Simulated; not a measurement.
# PbSe: a line through a two-coordinate scan, part 2 of 2

How does the energy of PbSe (Fm-3m, No. 225; 2 atoms in the cell) vary with c/a of the conventional cell, at volume per atom = 28.16 Å³?

DFT PBE+D3(BJ), scalar-relativistic, plane waves, PAW.

### Step 9. Point (28.16 Å³, 1.016)

Contents of input.yaml:

```yaml
crystal:
  lattice:
    - [0.0, 3.0261084387, 3.0751313954]
    - [3.0261084387, 0.0, 3.0751313954]
    - [3.0261084387, 3.0261084387, 0.0]
  atoms:
    - { symbol: Pb, position: [0.0, 0.0, 0.0] }
    - { symbol: Se, position: [0.5, 0.5, 0.5] }
basis:
  ecutwfc: 420
kpoints:
  mp_grid: { grid: [10, 10, 10] }
hamiltonian:
  xc: pbe
  dispersion: d3bj
scf:
  occupations: { method: gaussian, width: 0.03 }
output:
  forces: true
  stress: true
  eigenvalues: true
```

Command:

```bash
dft run input.yaml --threads 1 --pin off --max-ram 2048MiB --backend cpu --events-out ev --progress --plain --runs-dir out
```

The log of the run (excerpt; [...] marks lines left out):

```text
Warning: RAYON_NUM_THREADS=1 ignored (pool sized by the plan → 1); use --threads N
[...]
Pseudopotentials: kind: paw
Pseudopotential: Pb, paw, valence charge 14, recommended cutoff 420 eV (normal), Pb.paw
Pseudopotential: Se, paw, valence charge 16, recommended cutoff 420 eV (normal), Se.paw
Functional definition: PBE
[...]
Crystal: 2 atoms, lattice volume = 56.320 Å³
Basis set: ecut = 420 eV, 1091 PW (Γ), exchange–correlation on 60×60×60 points (8 copies of the dense FFT grid, shifted against one another)
Bands: 19, of which v1, the nominal top of the filled ones, is band 15 counted from 1 (14 counted from 0)
Symmetry: 16 space group operations
Space group: I4/mmm (ITA 139), of the structure as read, at distance tolerance 3.8e-5 Å
k-points: 102 of 1000
[...]
SCF iter   1: F=—  HF=-17377.330567 eV  |F-HF|=—  |Δ(HF+E_count)|=         —  Δρ=5.99e-4  dr2=2.12e-4  ethr=1.77e-3  ⟨swp⟩=6.1  Hψ=9560  notcnv=0
[...]
SCF iter   6: F=-17377.329731 eV  HF=-17377.329731 eV  |F-HF|=7.12e-9  |Δ(HF+E_count)|=   1.18e-7  Δρ=3.88e-6  dr2=7.06e-9  ethr=3.33e-10  ⟨swp⟩=5.7  Hψ=8780  notcnv=0
[...]
SCF converged after 6 iterations
Free energy (F): -17377.329731 eV
[...]
E sigma→0 (E₀):  -17377.329731 eV
Fermi energy:    9.462438 eV
[...]
--- Forces (eV/Å), atoms counted from 1 ---
  atom   1  Pb    -0.00000000     0.00000000     0.00000000
  atom   2  Se     0.00000000     0.00000000     0.00000000
[...]
--- Stress (GPa, compression-positive) ---
        2.087785       0.000000       0.000000
        0.000000       2.087785       0.000000
        0.000000       0.000000      -0.095490
  P = ⅓ Tr σ = 1.3600 GPa (13.600 kbar)
--- Band table (eV; the first three rows and the last of 102) ---
  k-point 0: bands = ["-37.9677", "-37.9668", "-37.9650", "-37.9646", "-37.9646", "-7.5501", "-7.5495", "-7.5495", "-7.5462", "-7.5413", "-4.4262", "3.0616", "7.3144", "7.3144", "7.4558", "13.8332", "14.2051", "14.2051", "15.7449"]
[...]
```

It took 3 s on 1 thread of Intel Xeon Platinum 8559C (Emerald Rapids), shared host; peak memory 0.52 GiB.

On the map this point reads 4.9 meV/atom.

### Step 10. Changing settings: dr2_threshold 1.0e-05

input.yaml: that of step 9 with these lines changed.

```diff
@@ -17,5 +17,6 @@
   occupations: { method: gaussian, width: 0.03 }
+  convergence: { dr2_threshold: 1.0e-05 }
 output:
   forces: true
+  eigenvalues: true
   stress: true
-  eigenvalues: true
```

Command:

```bash
dft run input.yaml --threads 1 --pin off --max-ram 2048MiB --backend cpu --events-out ev --progress --plain --runs-dir out
```

The log of the run (excerpt; [...] marks lines left out):

```text
Warning: scf.convergence.dr2_threshold = 1e-5 eV is looser than this run's default, which is 1e-7 eV or tighter. The error in the forces grows as the threshold's square root, so leave the key out unless less accurate forces are enough
Warning: output.stress: scf.convergence.dr2_threshold = 1e-5 eV is looser than the 2e-10 eV advised for a printed stress (1e-10 eV for each atom of the cell: 2). What an SCF threshold leaves in a stress goes as its square root, and in the free energy as the threshold itself, and one [...]
Warning: RAYON_NUM_THREADS=1 ignored (pool sized by the plan → 1); use --threads N
[...]
[... 4 set-up lines as earlier in the session ...]
[...]
Crystal: 2 atoms, lattice volume = 56.320 Å³
Basis set: ecut = 420 eV, 1091 PW (Γ), exchange–correlation on 60×60×60 points (8 copies of the dense FFT grid, shifted against one another)
Bands: 19, of which v1, the nominal top of the filled ones, is band 15 counted from 1 (14 counted from 0)
[... 2 set-up lines as earlier in the session ...]
k-points: 102 of 1000
[...]
SCF iter   1: F=—  HF=-17377.330567 eV  |F-HF|=—  |Δ(HF+E_count)|=         —  Δρ=5.99e-4  dr2=2.12e-4  ethr=1.77e-3  ⟨swp⟩=6.1  Hψ=9560  notcnv=0
[...]
SCF iter   6: F=-17377.329731 eV  HF=-17377.329731 eV  |F-HF|=7.25e-9  |Δ(HF+E_count)|=   1.18e-7  Δρ=3.90e-6  dr2=7.25e-9  ethr=8.40e-10  ⟨swp⟩=1.2  Hψ=5906  notcnv=0
[...]
SCF converged after 6 iterations
Free energy (F): -17377.329731 eV
[...]
E sigma→0 (E₀):  -17377.329731 eV
Fermi energy:    9.462438 eV
[...]
--- Forces (eV/Å), atoms counted from 1 ---
  atom   1  Pb    -0.00000000    -0.00000000     0.00000000
  atom   2  Se     0.00000000     0.00000000     0.00000000
[...]
--- Stress (GPa, compression-positive) ---
        2.087862       0.000000       0.000000
        0.000000       2.087862       0.000000
        0.000000       0.000000      -0.095426
  P = ⅓ Tr σ = 1.3601 GPa (13.601 kbar)
--- Band table (eV; the first three rows and the last of 102) ---
  k-point 0: bands = ["-37.9677", "-37.9668", "-37.9650", "-37.9646", "-37.9646", "-7.5501", "-7.5495", "-7.5495", "-7.5462", "-7.5413", "-4.4262", "3.0616", "7.3144", "7.3144", "7.4558", "13.8332", "14.2051", "14.2051", "15.7449"]
[...]
```

Wall time 3 s (1 thread of Intel Xeon Platinum 8559C (Emerald Rapids), shared host); peak memory 0.51 GiB.

```tsv
run	ending	energy change	pressure (GPa)	gap (eV)	force (eV/Å)	cycles	time
step 9	converged	0	1.4	0.22	0.00	6	3 s
variant	converged	0.0 meV/atom	1.4	0.22	0.00	6	3 s
```

Energy and cycle count are those of the reference, so the change (convergence setting) left the result and the number of cycles as they were.

### Step 11. The run at (28.16 Å³, 1.033)

input.yaml: that of step 9 with these lines changed.

```diff
@@ -2,5 +2,5 @@
   lattice:
-    - [0.0, 3.0261084387, 3.0751313954]
-    - [3.0261084387, 0.0, 3.0751313954]
-    - [3.0261084387, 3.0261084387, 0.0]
+    - [0.0, 3.0100024096, 3.1081284881]
+    - [3.0100024096, 0.0, 3.1081284881]
+    - [3.0100024096, 3.0100024096, 0.0]
   atoms:
@@ -21 +21,5 @@
   eigenvalues: true
+  write_density: true
+  write_potential: true
+  elf: true
+  volumetric_format: npy
```

Command:

```bash
dft run input.yaml --threads 1 --pin off --max-ram 2048MiB --backend cpu --events-out ev --progress --plain --runs-dir out
```

The log of the run (excerpt; [...] marks lines left out):

```text
[...]
SCF converged after 6 iterations
Free energy (F): -17377.317648 eV
[...]
E sigma→0 (E₀):  -17377.317648 eV
Fermi energy:    9.468610 eV
[...]
--- Forces (eV/Å), atoms counted from 1 ---
  atom   1  Pb    -0.00000000     0.00000000    -0.00000000
  atom   2  Se     0.00000000     0.00000000    -0.00000000
[...]
--- Stress (GPa, compression-positive) ---
        2.893766       0.000000       0.000000
        0.000000       2.893766       0.000000
        0.000000       0.000000      -1.345617
  P = ⅓ Tr σ = 1.4806 GPa (14.806 kbar)
--- Band table (eV; the first three rows and the last of 102) ---
  k-point 0: bands = ["-37.9666", "-37.9649", "-37.9638", "-37.9630", "-37.9630", "-7.5556", "-7.5501", "-7.5501", "-7.5437", "-7.5370", "-4.4289", "3.0680", "7.2669", "7.2669", "7.5434", "13.6017", "14.3332", "14.3332", "15.6844"]
[...]
```

Run time: 4 s. Hardware: 1 thread of Intel Xeon Platinum 8559C (Emerald Rapids), shared host; peak memory 0.5 GiB.

Energy on the map's scale: 11 meV/atom.

### Step 12. Grid point (28.16 Å³, 1.049)

Contents of input.yaml:

```yaml
crystal:
  lattice:
    - [0.0, 2.9939485018, 3.1415501629]
    - [2.9939485018, 0.0, 3.1415501629]
    - [2.9939485018, 2.9939485018, 0.0]
  atoms:
    - { symbol: Pb, position: [0.0, 0.0, 0.0] }
    - { symbol: Se, position: [0.5, 0.5, 0.5] }
basis:
  ecutwfc: 420
kpoints:
  mp_grid: { grid: [10, 10, 10] }
hamiltonian:
  xc: pbe
  dispersion: d3bj
scf:
  occupations: { method: gaussian, width: 0.03 }
output:
  forces: true
  stress: true
  eigenvalues: true
```

Command:

```bash
dft run input.yaml --threads 1 --pin off --max-ram 2048MiB --backend cpu --events-out ev --progress --plain --runs-dir out
```

The log of the run (excerpt; [...] marks lines left out):

```text
[...]
SCF converged after 6 iterations
Free energy (F): -17377.298013 eV
[...]
E sigma→0 (E₀):  -17377.298013 eV
Entropy (-TS):   -0.000000 eV (-0.000 meV/atom)
Fermi energy:    9.478269 eV
[...]
--- Forces (eV/Å), atoms counted from 1 ---
  atom   1  Pb    -0.00000000     0.00000000    -0.00000000
  atom   2  Se     0.00000000     0.00000000    -0.00000000
[...]
--- Stress (GPa, compression-positive) ---
        3.741292       0.000000       0.000000
        0.000000       3.741292       0.000000
        0.000000       0.000000      -2.446912
  P = ⅓ Tr σ = 1.6786 GPa (16.786 kbar)
--- Band table (eV; the first three rows and the last of 102) ---
  k-point 0: bands = ["-37.9649", "-37.9624", "-37.9619", "-37.9606", "-37.9606", "-7.5622", "-7.5505", "-7.5505", "-7.5410", "-7.5325", "-4.4335", "3.0785", "7.2195", "7.2195", "7.6249", "13.3830", "14.4633", "14.4633", "15.6262"]
[...]
```

It took 3.2 s on 1 thread of Intel Xeon Platinum 8559C (Emerald Rapids), shared host; peak memory 0.51 GiB.

Energy on the map's scale: 21 meV/atom.

### Step 13. Point (28.16 Å³, 1.066)

input.yaml: that of step 12 with these lines changed.

```diff
@@ -2,5 +2,5 @@
   lattice:
-    - [0.0, 2.9939485018, 3.1415501629]
-    - [2.9939485018, 0.0, 3.1415501629]
-    - [2.9939485018, 2.9939485018, 0.0]
+    - [0.0, 2.9780454676, 3.1751920775]
+    - [2.9780454676, 0.0, 3.1751920775]
+    - [2.9780454676, 2.9780454676, 0.0]
   atoms:
```

Command:

```bash
dft run input.yaml --threads 1 --pin off --max-ram 2048MiB --backend cpu --events-out ev --progress --plain --runs-dir out
```

The log of the run (excerpt; [...] marks lines left out):

```text
[...]
SCF converged after 6 iterations
Free energy (F): -17377.271370 eV
[...]
E sigma→0 (E₀):  -17377.271369 eV
Entropy (-TS):   -0.000004 eV (-0.002 meV/atom)
Fermi energy:    9.490938 eV
[...]
--- Forces (eV/Å), atoms counted from 1 ---
  atom   1  Pb    -0.00000000     0.00000000     0.00000000
  atom   2  Se     0.00000000     0.00000000    -0.00000000
[...]
--- Stress (GPa, compression-positive) ---
        4.624672       0.000000       0.000000
        0.000000       4.624672       0.000000
        0.000000       0.000000      -3.400590
  P = ⅓ Tr σ = 1.9496 GPa (19.496 kbar)
--- Band table (eV; the first three rows and the last of 102) ---
  k-point 0: bands = ["-37.9621", "-37.9590", "-37.9588", "-37.9573", "-37.9573", "-7.5694", "-7.5504", "-7.5504", "-7.5380", "-7.5276", "-4.4401", "3.0931", "7.1727", "7.1727", "7.6990", "13.1791", "14.5944", "14.5944", "15.5707"]
[...]
```

Run time: 2.9 s. Hardware: 1 thread of Intel Xeon Platinum 8559C (Emerald Rapids), shared host; peak memory 0.52 GiB.

On the map this point reads 34 meV/atom.

### Step 14. The line in numbers

The summary covers parts 1 to 2.

| c/a of the conventional cell | step | energy (meV/atom) | slope (meV/atom per unit) | pressure (GPa) | band gap on the k-mesh (eV) |
| --- | --- | --- | --- | --- | --- |
| 0.923 | 3 | 61 | −1633 | 2.38 | 0.02 |
| 0.938 | 4 | 39 | −1255 | 2.01 | 0.09 |
| 0.953 | 5 | 23 | −901 | 1.70 | 0.15 |
| 0.968 | 6 | 12 | −575 | 1.49 | 0.19 |
| 0.984 | 7 | 4.9 | −274 | 1.36 | 0.22 |
| 1.000 | 8 | 2.8 | 0 | 1.32 | 0.22 |
| 1.016 | 9 | 4.9 | 252 | 1.36 | 0.22 |
| 1.033 | 11 | 11 | 481 | 1.48 | 0.20 |
| 1.049 | 12 | 21 | 691 | 1.68 | 0.16 |
| 1.066 | 13 | 34 | 882 | 1.95 | 0.11 |
| 1.083 | – | 51 | 1056 | 2.29 | 0.06 |

Energies count from the relaxed crystal. Rows without a step come from runs not printed here or follow by symmetry. Slopes come from the forces (and the stress, where the cell changes), not from differences of energies.

```tsv
run	outcome
step 10, run with dr2_threshold 1.0e-05 (against step 9)	0.0 meV/atom
```

In words: Along the line the energy is lowest at 1.000, 2.8 meV/atom from the zero. The highest point computed, at 0.923, lies 58 meV/atom above the lowest. This is one cut through a surface in two coordinates; the map's lowest point lies off it. These runs have no spin-orbit coupling; with Pb it would split and shift bands.

The gaps are Kohn-Sham values of a semilocal functional, not quasiparticle or optical gaps. Such gaps usually fall short of the measured ones; spin-orbit coupling, left out here, narrows gaps with Pb, so the two errors partly cancel.
